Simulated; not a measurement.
# GeH2 (triplet): one geometry, many settings at distance Ge1–H2 = 1.397 Å

Aim: run GeH2 (triplet) at one geometry under a spread of methods and options, and see what each costs and gives.

Method: the settings change from run to run; program: unnamed code, Gaussian basis.

21 further runs of the same task are left out: 17 that didn't finish, 4 set aside as unsound or not needed.

## 1. The geometry

The geometry derives from a PBE0/def2-TZVP stationary point (not a proven minimum). One bond is set to the value named and the two fragments are kept rigid. No spin-orbit coupling is included. The filled d shell of Ge may be among the frozen orbitals whatever the setting's name suggests; the logs give the count.

3 atoms, charge 0, spin multiplicity 3.

Atoms are counted from 1 here; the program's logs count them from 0.

Bond lengths: Ge1–H2 1.397 Å, Ge1–H3 1.541 Å. Angles: H2–Ge1–H3 120.0°.

## 2. MP2 on ROHF/cc-pVDZ

Contents of in.yaml:

```yaml
crystal:
  periodic: [false, false, false]
  atoms:
    - {symbol: Ge, position_ang: [0.000000, -0.019819, -0.001679]}
    - {symbol: H, position_ang: [0.000000, 0.678275, -1.211751]}
    - {symbol: H, position_ang: [0.000000, 0.750000, 1.332722]}
basis:
  gaussian: {orbitals: cc-pVDZ, fitting: {mean_field: def2-universal-jkfit}}
magnetization: {spin_polarized: false, initial_magnetization: 2}
correlation: {method: mp2, electrons: valence}
accuracy: high
output: {forces: true}
```

The run is started by

```console
$ dft run in.yaml --threads 1 --pin off --events-out ev --progress --plain --max-ram 2393MiB
```

Standard output:

```text
Functional definition: HF
  name "HF"
  cite "Fock, Z. Phys. 61, 126 (1930) doi:10.1007/BF01340294"
  parent pbe
  exchange = exact_x
  correlation = 0
302 factors; integrals over basis functions are off by at most 3.9e-1 eV
mean field evaluation 1: about -56501.6758 eV, gradient 7.5e0 eV
mean field evaluation 2: about -56502.1907 eV, gradient 2.2e0 eV
mean field evaluation 4: about -56502.2565 eV, gradient 1.5e-1 eV
mean field -56502.25688648 eV, -2076.4196419728 hartree, gradient 7.4e-9 eV, S^2 2.000000; 0 other end points of the search recorded, 0 dependent functions left out
mean field evaluation 8: about -56501.7285 eV, gradient 6.4e0 eV
9 core orbitals not correlated: weight in the atoms' cores, before any rotation towards them, 1.000 or more for the frozen orbitals, at most 0.000 for the correlated occupied ones
reference -56502.25688648 eV, -2076.4196419728 hartree; 9, 7 occupied and 19, 21 virtual orbitals, 302 factors
second order -2.38702205 eV of doubles, -0.03987518 eV of singles
the calculation of the forces begins
Total energy: -56504.68378371 eV, -2076.5088288010 hartree
Atom 0 at     0.000000    -0.019819    -0.001679 Å, force    -0.000000    -1.429651     2.895886 eV/Å
Atom 1 at     0.000000     0.678275    -1.211751 Å, force     0.000000     1.549095    -2.724367 eV/Å
Atom 2 at     0.000000     0.750000     1.332722 Å, force    -0.000000    -0.119444    -0.171519 eV/Å
Dipole moment:    -0.000000    -0.000417    -0.031162 e Å
```

Wall time 0.39 s (1 thread of Arm Neoverse V1, shared host).

## 3. CCSD on UHF/cc-pVDZ

Contents of in.yaml:

```yaml
crystal:
  periodic: [false, false, false]
  atoms:
    - {symbol: Ge, position_ang: [0.000000, -0.019819, -0.001679]}
    - {symbol: H, position_ang: [0.000000, 0.678275, -1.211751]}
    - {symbol: H, position_ang: [0.000000, 0.750000, 1.332722]}
basis:
  gaussian: {orbitals: cc-pVDZ}
magnetization: {spin_polarized: true, initial_magnetization: 2}
correlation: {method: ccsd, electrons: all}
```

Launched as before.

Standard output, cut to the lines that bear on the results:

```text
Functional definition: HF
  name "HF"
  cite "Fock, Z. Phys. 61, 126 (1930) doi:10.1007/BF01340294"
  parent pbe
[...]
413 factors; integrals over basis functions are off by at most 1.2e-3 eV
[...]
mean field -56502.31743860 eV, -2076.4218672222 hartree, gradient 9.8e-6 eV, S^2 2.005641; 0 other end points of the search recorded, 0 dependent functions left out
reference -56502.31743860 eV, -2076.4218672222 hartree; 18, 16 occupied and 19, 21 virtual orbitals, 413 factors
second order -2.62441366 eV of doubles, -0.00000000 eV of singles
cycle   1  -2.96564038 eV  change   -3.4e-1 eV  update   5.1e-2
[...]
cycle   8  -3.14658388 eV  change   -2.2e-5 eV  update   3.8e-5
Total energy: -56505.46402248 eV, -2076.5375020470 hartree
```

Run time: 1.1 s. Hardware: 1 thread of Arm Neoverse V1, shared host.

From the report: ⟨S²⟩ of the determinant 2.006 (pure triplet: 2.00); correlation -3.1466 eV; T1 0.006; largest double amplitude 0.05.

## 4. CISD/cc-pVDZ

Changes to in.yaml since step 3:

```diff
@@ -8,3 +8,5 @@
   gaussian: {orbitals: cc-pVDZ}
-magnetization: {spin_polarized: true, initial_magnetization: 2}
-correlation: {method: ccsd, electrons: all}
+magnetization: {spin_polarized: false, initial_magnetization: 2}
+correlation: {active_space: {ras: {orbitals: [2, 2, 19], electrons: 6, max_holes: 2, max_particles: 2}, fixed_orbitals: true}}
+accuracy: high
+output: {forces: true}
```

Same command.

Standard output, cut to the lines that bear on the results:

```text
Functional definition: HF
  name "HF"
  cite "Fock, Z. Phys. 61, 126 (1930) doi:10.1007/BF01340294"
  parent pbe
[...]
721 factors; integrals over basis functions are off by at most 4.4e-9 eV
[...]
mean field -56502.25810487 eV, -2076.4196867479 hartree, gradient 2.3e-8 eV, S^2 2.000000; 0 other end points of the search recorded, 0 dependent functions left out
reference -56502.25810487 eV, -2076.4196867479 hartree; 18, 16 occupied and 19, 21 virtual orbitals, 721 factors
state -56504.67640462 eV, -2076.5085576245 hartree
[...]
Total energy: -56504.67640462 eV, -2076.5085576245 hartree
Atom 0 at     0.000000    -0.019819    -0.001679 Å, force     0.000000    -1.692796     2.941195 eV/Å
Atom 1 at     0.000000     0.678275    -1.211751 Å, force     0.000000     1.694137    -2.960891 eV/Å
Atom 2 at     0.000000     0.750000     1.332722 Å, force    -0.000000    -0.001342     0.019696 eV/Å
Dipole moment:    -0.000000    -0.000703    -0.031703 e Å
```

Wall time 1.8 s (1 thread of Arm Neoverse V1, shared host).

From the report: 7,532 determinants.

## 5. BCCD on ROHF/cc-pVDZ

Changes to in.yaml since step 4:

```diff
@@ -9,4 +9,4 @@
 magnetization: {spin_polarized: false, initial_magnetization: 2}
-correlation: {active_space: {ras: {orbitals: [2, 2, 19], electrons: 6, max_holes: 2, max_particles: 2}, fixed_orbitals: true}}
+correlation: {method: bccd, electrons: outside_noble_gas, diis_vectors: 2}
 accuracy: high
-output: {forces: true}
+scf: {lower_state_search: light}
```

Same command.

Standard output, cut to the lines that bear on the results:

```text
Functional definition: HF
  name "HF"
  cite "Fock, Z. Phys. 61, 126 (1930) doi:10.1007/BF01340294"
  parent pbe
[...]
721 factors; integrals over basis functions are off by at most 4.4e-9 eV
[...]
mean field -56502.25810487 eV, -2076.4196867479 hartree, gradient 2.3e-8 eV, S^2 2.000000; 0 other end points of the search recorded, 0 dependent functions left out
14 core orbitals not correlated: weight in the atoms' cores, before any rotation towards them, 0.999 or more for the frozen orbitals, at most 0.001 for the correlated occupied ones
reference -56502.25810487 eV, -2076.4196867479 hartree; 4, 2 occupied and 19, 21 virtual orbitals, 721 factors
second order -1.88792745 eV of doubles, -0.03034902 eV of singles
cycle   1  -2.32304865 eV  change   -4.0e-1 eV  update   4.8e-2
[...]
cycle  25  -2.46820861 eV  change  -1.2e-10 eV  update  4.3e-10
Total energy: -56504.72631349 eV, -2076.5103917415 hartree
```

Wall time 1.4 s (1 thread of Arm Neoverse V1, shared host).

From the report: correlation -2.4682 eV; largest double amplitude 0.05.

## 6. NEVPT2(6,4)/6-31G

Contents of in.yaml:

```yaml
crystal:
  periodic: [false, false, false]
  atoms:
    - {symbol: Ge, position_ang: [0.000000, -0.019819, -0.001679]}
    - {symbol: H, position_ang: [0.000000, 0.678275, -1.211751]}
    - {symbol: H, position_ang: [0.000000, 0.750000, 1.332722]}
basis:
  gaussian: {orbitals: 6-31G, fitting: {mean_field: def2-universal-jkfit}}
magnetization: {spin_polarized: false, initial_magnetization: 2}
correlation: {method: sc_nevpt2, electrons: outside_noble_gas, active_space: {window: {electrons: 6, orbitals: 4}, states: [{multiplicity: 3, weights: [1, 0.5, 0.5, 1]}]}}
```

The command is unchanged.

Standard output, cut to the lines that bear on the results:

```text
Functional definition: HF
  name "HF"
  cite "Fock, Z. Phys. 61, 126 (1930) doi:10.1007/BF01340294"
  parent pbe
[...]
302 factors; integrals over basis functions are off by at most 8.3e-2 eV
[...]
mean field -56493.68538313 eV, -2076.1046450346 hartree, gradient 1.8e-6 eV, S^2 2.000000; 0 other end points of the search recorded, 0 dependent functions left out
reference -56493.68538313 eV, -2076.1046450346 hartree; 18, 16 occupied and 15, 17 virtual orbitals, 302 factors
state -56493.53900457 eV, -2076.0992657217 hartree
state -56487.58529473 eV, -2075.8804709209 hartree
state -56486.39786810 eV, -2075.8368337971 hartree
state -56482.91767865 eV, -2075.7089391939 hartree
state -56493.53900457 eV, -2076.0992657217 hartree; corrected -56494.50406247 eV, -2076.1347309456 hartree
state -56487.58529473 eV, -2075.8804709209 hartree; corrected -56488.94773865 eV, -2075.9305398115 hartree
state -56486.39786810 eV, -2075.8368337971 hartree; corrected -56487.60835236 eV, -2075.8813182730 hartree
state -56482.91767865 eV, -2075.7089391939 hartree; corrected -56484.57240869 eV, -2075.7697494010 hartree
Total energy: -56489.11817222 eV, -2075.9368031296 hartree
```

Run time: 0.3 s. Hardware: 1 thread of Arm Neoverse V1, shared host.

From the report: 6 determinants; active occupations (of the averaged states) 1.67, 1.67, 1.50, 1.17.

## 7. CASSCF(10,7)/6-31G*

Contents of in.yaml:

```yaml
crystal:
  periodic: [false, false, false]
  atoms:
    - {symbol: Ge, position_ang: [0.000000, -0.019819, -0.001679]}
    - {symbol: H, position_ang: [0.000000, 0.678275, -1.211751]}
    - {symbol: H, position_ang: [0.000000, 0.750000, 1.332722]}
basis:
  gaussian: {orbitals: "6-31G*"}
magnetization: {spin_polarized: false, initial_magnetization: 2}
correlation: {active_space: {window: {electrons: 10, orbitals: 7}, states: [{multiplicity: 3, weights: [1, 1, 0.5, 0.5]}], root: 3}}
output: {forces: true}
```

Launched as before.

Standard output, cut to the lines that bear on the results:

```text
Functional definition: HF
  name "HF"
  cite "Fock, Z. Phys. 61, 126 (1930) doi:10.1007/BF01340294"
  parent pbe
[...]
628 factors; integrals over basis functions are off by at most 8.8e-8 eV
[...]
mean field -56495.19739889 eV, -2076.1602105891 hartree, gradient 7.7e-6 eV, S^2 2.000000; 0 other end points of the search recorded, 0 dependent functions left out
reference -56495.19739889 eV, -2076.1602105891 hartree; 18, 16 occupied and 21, 23 virtual orbitals, 628 factors
state -56495.36567632 eV, -2076.1663946705 hartree
state -56489.99044516 eV, -2075.9688585689 hartree
state -56489.67722534 eV, -2075.9573479529 hartree
state -56488.31640348 eV, -2075.9073386720 hartree
[...]
Total energy: -56488.31640348 eV, -2075.9073386720 hartree
Atom 0 at     0.000000    -0.019819    -0.001679 Å, force     0.000000    -5.187612     1.646383 eV/Å
Atom 1 at     0.000000     0.678275    -1.211751 Å, force    -0.000000     3.111928    -3.786068 eV/Å
Atom 2 at     0.000000     0.750000     1.332722 Å, force    -0.000000     2.075684     2.139685 eV/Å
Dipole moment:    -0.000000     0.257958     0.023565 e Å
```

It took 3.5 s on 1 thread of Arm Neoverse V1, shared host.

From the report: 441 determinants; active occupations (of the averaged states) 2.00, 2.00, 1.98, 1.51, 1.29, 1.01, 0.21.

## 8. CASCI(4,4)/def2-mTZVP

Contents of in.yaml:

```yaml
crystal:
  periodic: [false, false, false]
  atoms:
    - {symbol: Ge, position_ang: [0.000000, -0.019819, -0.001679]}
    - {symbol: H, position_ang: [0.000000, 0.678275, -1.211751]}
    - {symbol: H, position_ang: [0.000000, 0.750000, 1.332722]}
basis:
  gaussian: {orbitals: def2-mTZVP}
magnetization: {spin_polarized: false, initial_magnetization: 2}
correlation: {active_space: {window: {electrons: 4, orbitals: 4}, fixed_orbitals: true}}
scf: {lower_state_search: off}
```

The command is unchanged.

Standard output:

```text
Functional definition: HF
  name "HF"
  cite "Fock, Z. Phys. 61, 126 (1930) doi:10.1007/BF01340294"
  parent pbe
  exchange = exact_x
  correlation = 0
these checks for a lower state are left out or cut short: stability, starts, cluster_reference, orbital_swaps, neighbouring_geometries, increment
412 factors; integrals over basis functions are off by at most 7.7e-4 eV
mean field evaluation 1: about -56502.3463 eV, gradient 8.1e0 eV
mean field evaluation 2: about -56502.3464 eV, gradient 8.1e0 eV
mean field evaluation 4: about -56502.9386 eV, gradient 1.9e0 eV
mean field evaluation 8: about -56502.9495 eV, gradient 1.7e-3 eV
mean field -56502.94949457 eV, -2076.4450948507 hartree, gradient 1.3e-6 eV, S^2 2.000000; 0 other end points of the search recorded, 0 dependent functions left out
reference -56502.94949457 eV, -2076.4450948507 hartree; 18, 16 occupied and 24, 26 virtual orbitals, 412 factors
state -56502.99888847 eV, -2076.4469100430 hartree
Total energy: -56502.99888847 eV, -2076.4469100430 hartree
Checks for a lower state left out: stability, starts, cluster_reference, orbital_swaps, neighbouring_geometries, increment
```

It took 0.24 s on 1 thread of Arm Neoverse V1, shared host.

From the report: 18 determinants; active occupations 2.00, 1.00, 1.00, 0.00.

## 9. CCSD on ROHF/pcseg-2

Contents of in.yaml:

```yaml
crystal:
  periodic: [false, false, false]
  atoms:
    - {symbol: Ge, position_ang: [0.000000, -0.019819, -0.001679]}
    - {symbol: H, position_ang: [0.000000, 0.678275, -1.211751]}
    - {symbol: H, position_ang: [0.000000, 0.750000, 1.332722]}
basis:
  gaussian: {orbitals: pcseg-2}
magnetization: {spin_polarized: false, initial_magnetization: 2}
correlation: {method: ccsd, electrons: outside_noble_gas}
output: {forces: true}
```

The command is unchanged.

Standard output, cut to the lines that bear on the results:

```text
Functional definition: HF
  name "HF"
  cite "Fock, Z. Phys. 61, 126 (1930) doi:10.1007/BF01340294"
  parent pbe
[...]
445 factors; integrals over basis functions are off by at most 1.5e-3 eV
[...]
mean field -56503.46395416 eV, -2076.4640008920 hartree, gradient 1.7e-6 eV, S^2 2.000000; 0 other end points of the search recorded, 0 dependent functions left out
14 core orbitals not correlated: weight in the atoms' cores, before any rotation towards them, 0.999 or more for the frozen orbitals, at most 0.001 for the correlated occupied ones
reference -56503.46395416 eV, -2076.4640008920 hartree; 4, 2 occupied and 53, 55 virtual orbitals, 445 factors
second order -2.33736097 eV of doubles, -0.03289230 eV of singles
cycle   1  -2.75329475 eV  change   -3.8e-1 eV  update   4.9e-2
[...]
cycle  11  -2.90864208 eV  change    9.4e-8 eV  update   1.0e-6
[...]
Total energy: -56506.37259624 eV, -2076.5708915170 hartree
Atom 0 at     0.000000    -0.019819    -0.001679 Å, force    -0.000000    -1.637244     2.923448 eV/Å
Atom 1 at     0.000000     0.678275    -1.211751 Å, force     0.000000     1.661190    -2.905760 eV/Å
Atom 2 at     0.000000     0.750000     1.332722 Å, force     0.000000    -0.023946    -0.017688 eV/Å
Dipole moment:     0.000000     0.002481    -0.031092 e Å
```

Run time: 4.4 s. Hardware: 1 thread of Arm Neoverse V1, shared host.

From the report: correlation -2.9086 eV; T1 0.020; largest double amplitude 0.03.

## 10. CCSD/6-31G

Changes to in.yaml since step 9:

```diff
@@ -7,5 +7,7 @@
 basis:
-  gaussian: {orbitals: pcseg-2}
-magnetization: {spin_polarized: false, initial_magnetization: 2}
+  gaussian: {orbitals: 6-31G}
+magnetization: {spin_polarized: true, initial_magnetization: 2}
+hamiltonian: {xc: {name: r2SCAN}}
 correlation: {method: ccsd, electrons: outside_noble_gas}
+scf: {lower_state_search: light}
 output: {forces: true}
```

The command is unchanged.

Standard output, cut to the lines that bear on the results:

```text
Functional definition: r2SCAN
  name "r2SCAN"
  cite "Furness, Kaplan, Ning, Perdew & Sun, J. Phys. Chem. Lett. 11, 8208 (2020) doi:10.1021/acs.jpclett.0c02405"
  cite "Furness, Kaplan, Ning, Perdew & Sun, J. Phys. Chem. Lett. 11, 9248 (2020) doi:10.1021/acs.jpclett.0c03077"
  parent r2scan
[...]
314 factors; integrals over basis functions are off by at most 6.6e-4 eV
[...]
mean field -56537.65588043 eV, -2077.7205310062 hartree, gradient 5.3e-6 eV, S^2 2.002477; 0 other end points of the search recorded, 0 dependent functions left out
14 core orbitals not correlated: weight in the atoms' cores, before any rotation towards them, 0.996 or more for the frozen orbitals, at most 0.001 for the correlated occupied ones
reference -56493.51013371 eV, -2076.0982047375 hartree; 4, 2 occupied and 15, 17 virtual orbitals, 314 factors
second order -0.99424153 eV of doubles, -0.10732618 eV of singles
cycle   1  -1.34575075 eV  change   -2.5e-1 eV  update   4.2e-2
[...]
cycle  10  -1.46907171 eV  change    8.8e-7 eV  update   2.2e-6
[...]
Total energy: -56494.97920542 eV, -2076.1521921269 hartree
Atom 0 at     0.000000    -0.019819    -0.001679 Å, force     0.000000    -1.901166     2.818049 eV/Å
Atom 1 at     0.000000     0.678275    -1.211751 Å, force    -0.000000     1.762250    -3.099466 eV/Å
Atom 2 at     0.000000     0.750000     1.332722 Å, force    -0.000000     0.138916     0.281417 eV/Å
Dipole moment:     0.000000     0.002979    -0.039816 e Å
```

Wall time 3.6 s (1 thread of Arm Neoverse V1, shared host).

From the report: ⟨S²⟩ of the determinant 2.002 (pure triplet: 2.00); correlation -1.4691 eV; T1 0.020; largest double amplitude 0.04. The orbitals are Kohn-Sham ones, so correlation energy and T1 don't compare with those on Hartree-Fock orbitals.

## 11. The runs in one table

Where basis and cores are those of an earlier FCI/cc-pVDZ run (-56504.7853 eV), and the state is the same kind, the miss against it is given.

```
                                             level         correlated  functions  energy (eV)  from FCI (meV)    time
                               MP2 on ROHF/cc-pVDZ            valence         37  -56504.6838                  0.39 s
                               CCSD on UHF/cc-pVDZ                all         37  -56505.4640                   1.1 s
                                      CISD/cc-pVDZ  outside noble gas         37  -56504.6764           108.9   1.8 s
                              BCCD on ROHF/cc-pVDZ  outside noble gas         37  -56504.7263            59.0   1.4 s
        NEVPT2(6,4)/6-31G (mean of several states)  outside noble gas         33  -56489.1182                   0.3 s
CASSCF(10,7)/6-31G* (excited root 3 of an average)                            39  -56488.3164                   3.5 s
                             CASCI(4,4)/def2-mTZVP                            42  -56502.9989                  0.24 s
                              CCSD on ROHF/pcseg-2  outside noble gas         71  -56506.3726                   4.4 s
                   CCSD/6-31G (on r2SCAN orbitals)  outside noble gas         33  -56494.9792                   3.6 s
```

## 12. Results

```
quantity                          value
    runs                              9
quickest  CASCI(4,4)/def2-mTZVP, 0.24 s
 slowest    CCSD on ROHF/pcseg-2, 4.4 s
```

**Reading.** Total energies in different bases, with other cores or another treatment of relativity can't be set against each other. CCSD on ROHF/pcseg-2 took 18 times as long as CASCI(4,4)/def2-mTZVP; the jobs differ in more than the method. Among the correlated runs with a miss given, it spans +59 to +109 meV.
